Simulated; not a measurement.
**Nd3Si: one candidate of a structure search**

The task: take a trial cell of Nd3Si to zero force and stress.

Program: an electronic-structure code. Level of theory: DFT PBE, scalar-relativistic, plane waves, PAW; 4f electrons in the core of a trivalent norm-conserving potential. These are calculated values, not measurements.

1 further run of the same task is left out (it didn't finish).

## (1) The starting structure

It takes space group Fm-3m (No. 225, cubic). The conventional cell has a = 8.123 Å, b = 8.123 Å, c = 8.123 Å, α = 90.00°, β = 90.00°, γ = 90.00°. Nd (site symmetry -43m) has 4 Nd at 3.52 Å and 4 Si at 3.52 Å in its first shell of neighbours. Nd (site symmetry m-3m) has 8 Nd at 3.52 Å in its first shell of neighbours. Around Si (site symmetry m-3m) lie 8 Nd at 3.52 Å.

Coordinates:

```
CELL_PARAMETERS angstrom
0.00000 4.06166 4.06166
4.06166 0.00000 4.06166
4.06166 4.06166 0.00000
ATOMIC_POSITIONS crystal
Nd 0.25000 0.25000 0.25000
Nd 0.50000 0.50000 0.50000
Nd 0.75000 0.75000 0.75000
Si 0.00000 0.00000 0.00000
```

A structure generator made this guess: species swapped into a database cell of Li3Mg (Fm-3m, No. 225), with Nd on the Li sites and Si on the Mg sites. Its size is a rough estimate.

## (2) A first look at the guess

Input file input.yaml:

```yaml
crystal:
  lattice:
    - [0.0, 4.061661, 4.061661]
    - [4.061661, 0.0, 4.061661]
    - [4.061661, 4.061661, 0.0]
  atoms:
    - { symbol: Nd, position: [0.25, 0.25, 0.25] }
    - { symbol: Nd, position: [0.5, 0.5, 0.5] }
    - { symbol: Nd, position: [0.75, 0.75, 0.75] }
    - { symbol: Si, position: [0.0, 0.0, 0.0] }
basis:
  ecutwfc: 660
kpoints:
  mp_grid: { grid: [4, 4, 4] }
hamiltonian:
  xc: pbe
  pseudopotentials:
    kind: paw
    paw: { Nd: "pseudopotentials/pbe/nc/lanthanide_3plus/Nd.nc.paw" }
scf:
  occupations: { method: gaussian, width: 0.1 }
  lower_state_search: "off"
output:
  forces: true
  stress: true
  eigenvalues: true
```

The run is started by

```console
> dft run input.yaml --threads 1 --pin off --max-ram 2560MiB --backend cpu --events-out ev --progress --plain --runs-dir out
```

What it wrote:

```text
[... 32 lines left out ...]
SCF 1 converged in 7 iterations: F = -3755.316743 eV  dr2 = 8.11e-9
SCF converged after 7 iterations
Free energy (F): -3755.316743 eV
Harris-Foulkes:  -3755.316743 eV  (|F-HF|=3.24e-10)
Internal energy: -3755.274797 eV  (E = F + TS)
E sigma→0 (E₀):  -3755.295770 eV
Entropy (-TS):   -0.041946 eV (-10.486 meV/atom)
Fermi energy:    9.210431 eV
--- Per-component energies (eV) ---
  E_band       = -262.315798
  E_kinetic    = 752.562406
  E_local      = -1455.750086  (includes V_loc(G=0)·N_el)
  E_nonlocal   = 180.726727
  E_hartree    = 420.821628
  E_xc         = -813.622980
  E_vxc        = -579.649659  (∫ρ·V_xc dr)
  E_paw        = -512.059581  (= ΣΔE_a)
  E_vpaw       = -1.849583  (= ΣTr[D̂ρ^β])
  E_aug_tail   = 0.000002  (compensation charges beyond the density's cutoff)
  E_ewald      = -2327.952912
  E_smearing   = -0.041946  (= −TS)
  E_closure    = -0.000000  (closes the sum)
  Σ components = -3755.316743   (vs F -3755.316743, Δ=0.00e0)
--- Forces (eV/Å), atoms counted from 1 ---
  atom   1  Nd     0.00000000     0.00000000     0.00000000
  atom   2  Nd     0.00000000     0.00000000    -0.00000000
  atom   3  Nd     0.00000000     0.00000000    -0.00000000
  atom   4  Si    -0.00000000     0.00000000     0.00000000
  max |Σ_I F_I| component: 4.16e-17 eV/Å
--- Stress (GPa, compression-positive) ---
       -6.386206       0.000000       0.000000
        0.000000      -6.386206       0.000000
       -0.000000       0.000000      -6.386206
  P = ⅓ Tr σ = -6.3862 GPa (-63.862 kbar)
--- Band table (eV; the first three rows and the last of 8) ---
  k-point 0: bands = ["-29.0745", "-28.9243", "-28.8844", "-10.3391", "-10.3391", "-10.3391", "-10.1258", "-10.1258", "-10.1258", "-9.7489", "-9.7489", "-9.7489", "2.1408", "7.5793", "7.5793", "7.5793", "7.9702", "7.9702", "8.3347", "9.8062", "9.8062", "9.8062", "12.4246"]
  k-point 1: bands = ["-29.0544", "-28.9294", "-28.9000", "-10.3925", "-10.3925", "-10.3867", "-10.0760", "-10.0760", "-10.0056", "-9.8289", "-9.7439", "-9.7439", "2.3803", "6.7225", "7.3926", "7.3926", "8.7698", "8.7698", "9.2013", "9.6619", "9.6619", "10.0182", "11.1806"]
  k-point 2: bands = ["-29.0272", "-28.9413", "-28.9160", "-10.4314", "-10.4314", "-10.3696", "-10.0426", "-10.0426", "-10.0426", "-9.8155", "-9.7370", "-9.7370", "2.6163", "6.4550", "7.4296", "7.4296", "9.0391", "9.2331", "9.2331", "9.9632", "9.9632", "10.0957", "10.7962"]
  k-point 7: bands = ["-29.0025", "-28.9411", "-28.9411", "-10.5495", "-10.3829", "-10.3829", "-10.1588", "-9.9219", "-9.9183", "-9.7943", "-9.7943", "-9.7399", "2.6488", "7.0291", "7.0291", "7.9051", "8.2591", "9.2312", "9.2312", "9.5371", "10.1250", "10.3037", "10.3037"]
```

Run time: 5.8 s. Hardware: 1 thread of Intel Xeon at 2.70GHz, shared host; peak memory 0.43 GiB.

The probe gives pressure -6.4 GPa, largest force 0.00 eV/Å, gap on this mesh none (metal). A guess like this is first relaxed loosely on the coarse mesh.

## (3) A loose first relaxation

Edit input.yaml of step 2 so:

```diff
@@ -26 +26,6 @@
   eigenvalues: true
+relax:
+  adjacent_minimum: "off"
+  f_tol: 0.04
+  max_steps: 70
+  cell: { stress_tol: 0.4 }
```

The run is started by

```console
> dft run input.yaml --threads 1 --pin off --max-ram 2560MiB --backend cpu --events-out ev --progress --plain --runs-dir out
```

What it wrote:

```text
Warning: RAYON_NUM_THREADS=1 ignored (pool sized by the plan → 1); use --threads N
Nd: read from a norm-conserving record beside PAW files; such a site has no one-centre terms, and under a hybrid no exact exchange with its core (scaled_semilocal), whatever hamiltonian.pseudopotentials.frozen_core_exchange says
Engine: dft, x86_64-unknown-linux-gnu
Pseudopotentials: kind: paw
Pseudopotential: Nd, nc, valence charge 11, recommended cutoff 653.07327 eV (normal), <dir>
Pseudopotential: Si, paw, valence charge 4, recommended cutoff 420 eV (normal), Si.paw
Functional definition: PBE
  parameter kappa = 0.804
  parameter beta = 0.06672455060314922
  exchange = pbe_x(kappa = kappa, mu = beta*pi^2/3)
  correlation = pbe_c(beta = beta)
Crystal: 4 atoms, lattice volume = 134.011 Å³
Basis set: ecut = 660 eV, 5065 PW (Γ), exchange–correlation on 100×100×100 points (8 copies of the dense FFT grid, shifted against one another)
Bands: 23, of which v1, the nominal top of the filled ones, is band 19 counted from 1 (18 counted from 0)
Symmetry: 48 space group operations
Space group: Fm-3m (ITA 225), of the structure as read, at distance tolerance 5.1e-5 Å
k-points: 8 of 64
Non-local potential: Nd, projectors of the file, l = 0: 2, l = 1: 2, l = 2: 2, l = 3: 1
Non-local potential: Si, projectors of the file, l = 0: 2, l = 1: 2, l = 2: 2
PAW form: soft (Blöchl's): semilocal exchange-correlation on the pseudo side does not see the compensation charge
PAW one-centre angular grid: Si, 110 points (default); XC on 64 Gauss nodes
Initial density: superposition of atomic densities (chi_scale 0.1, normalization cell, long waves kept (reshape's long-wave potential 0.00 eV rms))
Initial wavefunctions: pseudopotential atomic-orbital guess
Functional: x = pbe(κ = 0.804, μ = 0.2195149727645171), c = pbe(β = 0.06672455060314922)
SCF iter   1: F=—  HF=-3755.512514 eV  |F-HF|=—  |Δ(HF+E_count)|=         —  Δρ=1.63e-2  dr2=9.09e-1  ethr=3.10e-3  ⟨swp⟩=5.5  Hψ=751  notcnv=0
preconditioner: auto → Kerker (q_TF=auto, 2.202 Å⁻¹)  [metal: Δε(μ)=0.046 eV  Ē_g=2.777 eV  σ=0.100 eV  W_gap=0.25  n_scr=26 (ndim 8)  ℏωp=11.6 eV  f_vac=0.000  D(μ)=8.36/eV (n_scr^D=64)]
SCF iter   2: F=—  HF=-3755.351905 eV  |F-HF|=—  |Δ(HF+E_count)|=   1.61e-1  Δρ=8.39e-3  dr2=1.86e-1  ethr=2.46e-3  ⟨swp⟩=1.9  Hψ=261  notcnv=0
SCF iter   3: F=—  HF=-3755.318174 eV  |F-HF|=—  |Δ(HF+E_count)|=   3.37e-2  Δρ=1.60e-3  dr2=6.04e-3  ethr=5.02e-4  ⟨swp⟩=2.2  Hψ=269  notcnv=0
SCF iter   4: F=—  HF=-3755.316951 eV  |F-HF|=—  |Δ(HF+E_count)|=   1.22e-3  Δρ=6.46e-4  dr2=6.62e-4  ethr=1.63e-5  ⟨swp⟩=2.9  Hψ=419  notcnv=0
SCF iter   5: F=—  HF=-3755.316816 eV  |F-HF|=—  |Δ(HF+E_count)|=   1.34e-4  Δρ=7.28e-5  dr2=6.70e-6  ethr=1.79e-6  ⟨swp⟩=3.0  Hψ=354  notcnv=0
SCF iter   6: F=—  HF=-3755.316743 eV  |F-HF|=—  |Δ(HF+E_count)|=   7.37e-5  Δρ=1.85e-5  dr2=4.64e-7  ethr=1.81e-8  ⟨swp⟩=2.0  Hψ=225  notcnv=0
SCF iter   7: F=-3755.316743 eV  HF=-3755.316743 eV  |F-HF|=3.24e-10  |Δ(HF+E_count)|=   9.16e-8  Δρ=2.82e-6  dr2=8.11e-9  ethr=2.70e-10  ⟨swp⟩=8.5  Hψ=941  notcnv=0
SCF 1 converged in 7 iterations: F = -3755.316743 eV  dr2 = 8.11e-9
relax step   1: F+E_penalty+E_count = -3755.31674284 eV  Δ(F+E_penalty+E_count) = +0.000e0 eV  max|allowed force component| = 9.252e-18 eV/Å  Δτ_max = 0.0000 Å  P = -6.386 GPa  Ω = 134.011 Å³  (7 SCF iters, dr2 threshold 1.00e-7 eV, accepted)
Crystal: 4 atoms, lattice volume = 115.352 Å³
Basis set: ecut = 660 eV, 4477 PW (Γ), exchange–correlation on 100×100×100 points (8 copies of the dense FFT grid, shifted against one another)
Initial density: handed on by an earlier stage of this run
Initial wavefunctions: those handed on with the density
iter 1 solved again at ethr=9.16e-5 eV; its pass at ethr=3.10e-3 eV (dr2=3.39e-2 eV) is discarded
SCF iter   1: F=—  HF=-3755.831746 eV  |F-HF|=—  |Δ(HF+E_count)|=         —  Δρ=4.00e-3  dr2=3.16e-2  ethr=9.16e-5  ⟨swp⟩=2.0  Hψ=1329  notcnv=0
preconditioner: auto → Kerker (q_TF=auto, 2.257 Å⁻¹)  [metal: Δε(μ)=0.134 eV  Ē_g=3.211 eV  σ=0.100 eV  W_gap=0.49  n_scr=14 (ndim 8)  ℏωp=12.5 eV  f_vac=0.000  D(μ)=6.50/eV (n_scr^D=58)]
SCF iter   2: F=—  HF=-3755.824893 eV  |F-HF|=—  |Δ(HF+E_count)|=   6.85e-3  Δρ=2.27e-3  dr2=1.02e-2  ethr=8.55e-5  ⟨swp⟩=2.0  Hψ=205  notcnv=0
preconditioner: auto → none  [insulator: Δε(μ)=0.144 eV  Ē_g=3.224 eV  σ=0.100 eV  W_gap=0.51  n_scr=14 (ndim 8)  ℏωp=12.5 eV  f_vac=0.000  D(μ)=6.44/eV (n_scr^D=58)  ε∞_Penn≈15.9]
SCF iter   3: F=—  HF=-3755.822203 eV  |F-HF|=—  |Δ(HF+E_count)|=   2.69e-3  Δρ=3.93e-4  dr2=3.97e-4  ethr=2.76e-5  ⟨swp⟩=2.0  Hψ=306  notcnv=0
SCF iter   4: F=—  HF=-3755.822064 eV  |F-HF|=—  |Δ(HF+E_count)|=   1.39e-4  Δρ=2.13e-4  dr2=1.40e-4  ethr=1.07e-6  ⟨swp⟩=2.0  Hψ=338  notcnv=0
SCF iter   5: F=—  HF=-3755.822034 eV  |F-HF|=—  |Δ(HF+E_count)|=   2.99e-5  Δρ=5.73e-5  dr2=6.38e-6  ethr=3.78e-7  ⟨swp⟩=2.0  Hψ=231  notcnv=0
SCF iter   6: F=-3755.822032 eV  HF=-3755.822032 eV  |F-HF|=1.33e-7  |Δ(HF+E_count)|=   1.83e-6  Δρ=1.01e-5  dr2=1.95e-7  ethr=1.08e-9  ⟨swp⟩=5.6  Hψ=1092  notcnv=0
SCF 2 converged in 6 iterations: F = -3755.822032 eV  dr2 = 1.95e-7
relax step   2: F+E_penalty+E_count = -3755.82203227 eV  Δ(F+E_penalty+E_count) = -5.053e-1 eV  max|allowed force component| = 1.018e-16 eV/Å  Δτ_max = 0.0000 Å  P = -1.633 GPa  Ω = 115.352 Å³  energy of the carried Pulay correction = +4.355e-4 eV  (6 SCF iters, dr2 threshold 4.00e-7 eV, accepted)
Crystal: 4 atoms, lattice volume = 110.095 Å³
Basis set: ecut = 660 eV, 4279 PW (Γ), exchange–correlation on 100×100×100 points (8 copies of the dense FFT grid, shifted against one another)
iter 1 solved again at ethr=1.17e-5 eV; its pass at ethr=3.10e-3 eV (dr2=4.33e-3 eV) is discarded
SCF iter   1: F=—  HF=-3755.845768 eV  |F-HF|=—  |Δ(HF+E_count)|=         —  Δρ=1.65e-3  dr2=5.06e-3  ethr=1.17e-5  ⟨swp⟩=2.1  Hψ=1273  notcnv=0
preconditioner: auto → none  [insulator: Δε(μ)=0.167 eV  Ē_g=13.113 eV  σ=0.100 eV  W_gap=0.51  n_scr=14 (ndim 8)  ℏωp=19.7 eV  f_vac=0.000  D(μ)=6.19/eV (n_scr^D=58)  ε∞_Penn≈3.3]
SCF iter   2: F=—  HF=-3755.844497 eV  |F-HF|=—  |Δ(HF+E_count)|=   1.27e-3  Δρ=6.98e-4  dr2=1.23e-3  ethr=1.17e-5  ⟨swp⟩=2.2  Hψ=273  notcnv=0
SCF iter   3: F=—  HF=-3755.844239 eV  |F-HF|=—  |Δ(HF+E_count)|=   2.59e-4  Δρ=3.69e-4  dr2=2.48e-4  ethr=3.32e-6  ⟨swp⟩=2.0  Hψ=234  notcnv=0
SCF iter   4: F=—  HF=-3755.844139 eV  |F-HF|=—  |Δ(HF+E_count)|=   9.97e-5  Δρ=1.55e-4  dr2=2.97e-5  ethr=6.69e-7  ⟨swp⟩=2.1  Hψ=245  notcnv=0
SCF iter   5: F=—  HF=-3755.844137 eV  |F-HF|=—  |Δ(HF+E_count)|=   2.00e-6  Δρ=5.57e-5  dr2=2.46e-6  ethr=8.02e-8  ⟨swp⟩=2.4  Hψ=302  notcnv=0
SCF iter   6: F=-3755.844138 eV  HF=-3755.844138 eV  |F-HF|=8.53e-8  |Δ(HF+E_count)|=   9.24e-7  Δρ=1.51e-5  dr2=1.85e-7  ethr=1.08e-9  ⟨swp⟩=7.5  Hψ=994  notcnv=0
SCF 3 converged in 6 iterations: F = -3755.844138 eV  dr2 = 1.85e-7
relax step   3: F+E_penalty+E_count = -3755.84413767 eV  Δ(F+E_penalty+E_count) = -2.211e-2 eV  max|allowed force component| = 7.864e-17 eV/Å  Δτ_max = 0.0000 Å  P = +0.323 GPa  Ω = 110.095 Å³  energy of the carried Pulay correction = +5.703e-4 eV  (6 SCF iters, dr2 threshold 4.00e-7 eV, accepted)
Basis set: ecut = 660 eV, 4279 PW (Γ), exchange–correlation on 96×96×96 points (8 copies of the dense FFT grid, shifted against one another)
Initial wavefunctions: pseudopotential atomic-orbital guess (no wavefunctions were taken with the density)
iter 1 solved again at ethr=2.01e-7 eV; its pass at ethr=3.10e-3 eV (dr2=7.43e-5 eV) is discarded
SCF iter   1: F=—  HF=-3755.843101 eV  |F-HF|=—  |Δ(HF+E_count)|=         —  Δρ=1.05e-4  dr2=7.46e-7  ethr=2.01e-7  ⟨swp⟩=3.2  Hψ=1374  notcnv=0
preconditioner: auto → none  [insulator: Δε(μ)=0.166 eV  Ē_g=13.123 eV  σ=0.100 eV  W_gap=0.52  n_scr=14 (ndim 8)  ℏωp=19.7 eV  f_vac=0.000  D(μ)=6.21/eV (n_scr^D=58)  ε∞_Penn≈3.3]
SCF iter   2: F=—  HF=-3755.843038 eV  |F-HF|=—  |Δ(HF+E_count)|=   6.23e-5  Δρ=5.26e-5  dr2=1.84e-7  ethr=2.02e-9  ⟨swp⟩=2.5  Hψ=337  notcnv=0
SCF iter   3: F=—  HF=-3755.843040 eV  |F-HF|=—  |Δ(HF+E_count)|=   1.62e-6  Δρ=6.20e-6  dr2=7.28e-8  ethr=4.96e-10  ⟨swp⟩=2.0  Hψ=335  notcnv=0
SCF iter   4: F=-3755.843040 eV  HF=-3755.843040 eV  |F-HF|=5.10e-10  |Δ(HF+E_count)|=   1.09e-8  Δρ=1.06e-6  dr2=6.26e-10  ethr=6.92e-12  ⟨swp⟩=5.2  Hψ=918  notcnv=0
SCF 4 converged in 4 iterations: F = -3755.843040 eV  dr2 = 6.26e-10
relax step   4: F+E_penalty+E_count = -3755.84303998 eV  Δ(F+E_penalty+E_count) = +1.098e-3 eV  max|allowed force component| = 6.708e-17 eV/Å  Δτ_max = 0.0000 Å  P = +0.326 GPa  Ω = 110.095 Å³  stress off target by 3.26e-1 GPa  SCF on the basis re-selected at this cell (its energy is not comparable with the rows above)  (4 SCF iters)
basis re-selected at this cell: Δ(F+E_penalty+E_count) = +1.098e-3 eV, ΔP = +0.004 GPa vs the last step (what re-selecting the basis moved, of the pressure what is left beyond the Pulay correction that the steps carried, after the strain that the cell walked since its last selection, with what the two solves' SCF thresholds leave and, on support functions, any second-order correction that the steps lacked; it is no measure of the basis error at this ecutwfc). The dense FFT grid was sized anew with the basis: this SCF ran on 48×48×48 points, the steps before it on 50×50×50, so part of this shift can come from that change (see relax.cell in the input reference). This SCF's stress stands 3.26e-1 GPa from its target on what of the cell is left free (relax.cell.stress_tol is 4.00e-1 GPa) and its largest allowed force component is 6.71e-17 eV/Å (relax.f_tol is 4.00e-2 eV/Å): within both
SCF converged after 4 iterations
Free energy (F): -3755.843040 eV
Harris-Foulkes:  -3755.843040 eV  (|F-HF|=5.10e-10)
Internal energy: -3755.812005 eV  (E = F + TS)
E sigma→0 (E₀):  -3755.827522 eV
Entropy (-TS):   -0.031035 eV (-7.759 meV/atom)
Fermi energy:    11.627137 eV
--- Per-component energies (eV) ---
  E_band       = -166.394442
  E_kinetic    = 766.739443
  E_local      = -1248.087009  (includes V_loc(G=0)·N_el)
  E_nonlocal   = 181.561699
  E_hartree    = 361.939155
  E_xc         = -820.066295
  E_vxc        = -588.425120  (∫ρ·V_xc dr)
  E_paw        = -512.292186  (= ΣΔE_a)
  E_vpaw       = -2.061053  (= ΣTr[D̂ρ^β])
  E_aug_tail   = 0.000001  (compensation charges beyond the density's cutoff)
  E_ewald      = -2485.606813
  E_smearing   = -0.031035  (= −TS)
  E_closure    = 0.000000  (closes the sum)
  Σ components = -3755.843040   (vs F -3755.843040, Δ=0.00e0)
--- Forces (eV/Å), atoms counted from 1 ---
  atom   1  Nd    -0.00000000     0.00000000    -0.00000000
  atom   2  Nd    -0.00000000     0.00000000     0.00000000
  atom   3  Nd     0.00000000     0.00000000     0.00000000
  atom   4  Si     0.00000000    -0.00000000     0.00000000
  max |Σ_I F_I| component: 3.70e-17 eV/Å
--- Stress (GPa, compression-positive) ---
        0.326406       0.000000       0.000000
        0.000000       0.326406       0.000000
        0.000000       0.000000       0.326406
  P = ⅓ Tr σ = 0.3264 GPa (3.264 kbar)
--- Band table (eV; the first three rows and the last of 8) ---
  k-point 0: bands = ["-26.4192", "-25.9638", "-25.9409", "-7.8295", "-7.8295", "-7.8295", "-7.3866", "-7.3866", "-7.3866", "-6.7497", "-6.7497", "-6.7497", "4.1645", "9.6691", "9.6691", "9.6691", "9.8593", "9.8593", "11.7256", "12.5134", "12.5134", "12.5134", "15.4740"]
  k-point 1: bands = ["-26.3859", "-25.9776", "-25.9631", "-7.9181", "-7.9181", "-7.9123", "-7.2946", "-7.2946", "-7.1587", "-6.9072", "-6.7488", "-6.7488", "4.5137", "9.0264", "9.3518", "9.3518", "10.9764", "10.9764", "11.7338", "12.3026", "12.3026", "13.3574", "14.3044"]
  k-point 2: bands = ["-26.3468", "-26.0064", "-25.9761", "-7.9841", "-7.9841", "-7.8977", "-7.2294", "-7.2294", "-7.2202", "-6.8681", "-6.7435", "-6.7435", "4.8370", "8.8471", "9.4187", "9.4187", "11.4654", "11.6318", "11.6318", "12.6272", "12.6272", "13.1965", "13.4533"]
  k-point 7: bands = ["-26.3189", "-26.0059", "-26.0059", "-8.1917", "-7.9098", "-7.9098", "-7.4471", "-6.9848", "-6.9752", "-6.8368", "-6.8368", "-6.7761", "4.8277", "9.2519", "9.2519", "10.0689", "10.9882", "11.6545", "11.6545", "11.9218", "12.7666", "12.9056", "12.9056"]
--- Relaxed structure (3 steps of the walk, 3 accepted, 1 SCFs on fresh bases) ---
  F+E_penalty+E_count = -3755.84303998 eV   max|allowed force component| = 6.708e-17 eV/Å   (the final SCF, on the basis selected at the relaxed cell)
  cell:  # Å, volume = 110.0947 Å³
    - [-7.284789703280414e-35, 3.804043143006421, 3.804043143006421]
    - [3.804043143006421, -1.6520151512903674e-34, 3.804043143006421]
    - [3.804043143006421, 3.804043143006421, -1.815226286719054e-34]
  atoms:
    - { symbol: Nd, position: [0.25000000000000006, 0.25000000000000006, 0.25000000000000006] }
    - { symbol: Nd, position: [0.5000000000000001, 0.5000000000000001, 0.5000000000000001] }
    - { symbol: Nd, position: [0.75, 0.75, 0.75] }
    - { symbol: Si, position: [-5.596846565752764e-35, 1.0239790434970724e-34, 1.169997158532983e-35] }
```

Run time: 16 s. Hardware: 1 thread of Intel Xeon at 2.70GHz, shared host; peak memory 0.45 GiB.

Relaxation path:

| step | E - E(step 1) (eV/cell) | largest force component (eV/Å) | pressure (GPa) | volume (Å³) |
| --- | --- | --- | --- | --- |
| 1 | 0.0000 | 0.0000 | -6.39 | 134.01 |
| 2 | -0.5053 | 0.0000 | -1.63 | 115.35 |
| 3 | -0.5274 | 0.0000 | 0.32 | 110.09 |
| 4 | -0.5263 | 0.0000 | 0.33 | 110.09 |

Step 1 is the start. Step 4 repeats the geometry before it on a plane-wave basis chosen anew for that cell, so its energy need not be comparable with the rows above.

Lengths and angles in the start's conventional setting:

|  | before | after | change |
| --- | --- | --- | --- |
| a (Å) | 8.123 | 7.608 | -6.3 % |
| b (Å) | 8.123 | 7.608 | -6.3 % |
| c (Å) | 8.123 | 7.608 | -6.3 % |
| volume (Å³/atom) | 33.50 | 27.52 | -17.8 % |
| shortest distance (Å) | 3.518 | 3.294 | -6.3 % |
| space group (0.01 Å) | Fm-3m | Fm-3m | same |

The run keeps the 48 symmetry operations of the start, so it could not have lowered the symmetry.

[end of part 1 of 2]
